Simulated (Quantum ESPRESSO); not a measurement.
Set up this calculation in Quantum ESPRESSO 7.5, as the native input.

- Task: relaxation of cell and atoms
- Functional: PBEsol
- Potentials or basis: PseudoDojo 0.4.1 SR PBEsol standard
- Cutoff: 1034 eV
- Density cutoff: 4136 eV
- k mesh: 7 × 7 × 7
- Occupations: fermi-dirac, width 0.05 eV
- Spin: no spin polarisation
- Mixing beta: 0.5
- Most SCF iterations: 120
- SCF threshold: 6e-10 Ry
- Most ionic steps: 40
- Forc conv thr: 0.0004 Ry/bohr
- Etot conv thr: 1e-05 Ry
- Ion dynamics: bfgs
- Cell dynamics: bfgs
- Press conv thr: 0.3 kbar

The system is In2Au.

```
Au In
1.0
     0.00000    3.25100    3.25100
     3.25100    0.00000    3.25100
     3.25100    3.25100    0.00000
Au In
1 2
Cartesian
  0.0000 0.0000 0.0000
  4.8765 4.8765 4.8765
  1.6255 1.6255 1.6255
```

One way to write it, as run:

pw.in

```
&CONTROL
  calculation = 'vc-relax'
  prefix = 'pwscf'
  outdir = './tmp'
  pseudo_dir = './pseudo'
  tprnfor = .true.
  tstress = .true.
  disk_io = 'low'
  nstep = 40
  forc_conv_thr = 0.0004
  etot_conv_thr = 1d-05
/
&SYSTEM
  ibrav = 0
  nat = 3
  ntyp = 2
  ecutwfc = 76
  nbnd = 31
  occupations = 'smearing'
  smearing = 'fd'
  degauss = 0.00367493
/
&ELECTRONS
  conv_thr = 6d-10
  electron_maxstep = 120
  mixing_beta = 0.5
/
&IONS
  ion_dynamics = 'bfgs'
/
&CELL
  cell_dynamics = 'bfgs'
  press = 0
  press_conv_thr = 0.3
/
ATOMIC_SPECIES
Au   196.9666 Au.upf
In   114.8180 In.upf
CELL_PARAMETERS bohr
   0.0000000000    6.1434996312    6.1434996312
   6.1434996312    0.0000000000    6.1434996312
   6.1434996312    6.1434996312    0.0000000000
ATOMIC_POSITIONS bohr
Au     0.0000000000    0.0000000000    0.0000000000
In     9.2152494467    9.2152494467    9.2152494467
In     3.0717498156    3.0717498156    3.0717498156
K_POINTS automatic
7 7 7 0 0 0
```

Potentials or basis: PseudoDojo 0.4.1 SR PBEsol standard.

Command:

```bash
$ OMP_NUM_THREADS=1 mpirun -n 2 pw.x -nk 2 -in pw.in > pw.out
```

It gave:

```yaml
Relaxed_volume: 23.50 Å³/atom
Relaxed_cell: a = 4.637 Å, b = 4.637 Å, c = 4.637 Å, α = 60.00°, β = 60.00°, γ = 60.00°
Space_group_after_relaxing_to_0.05_Å: Fm-3m (No. 225)
Energy_change_on_relaxing_the_enthalpy_is_what_falls: -3.0 meV/atom
Ionic_steps: 5
Pressure_after_relaxing: 0.0 GPa
Band_gap_on_the_k_mesh: none (metal or under the smearing width)
```

Wall time 3.2 min on 2 MPI ranks on Intel(R) Xeon(R) Platinum 8259CL CPU @ 2.50GHz (Skylake/Cascade Lake) (shared host), peak memory 0.24 GiB a rank.
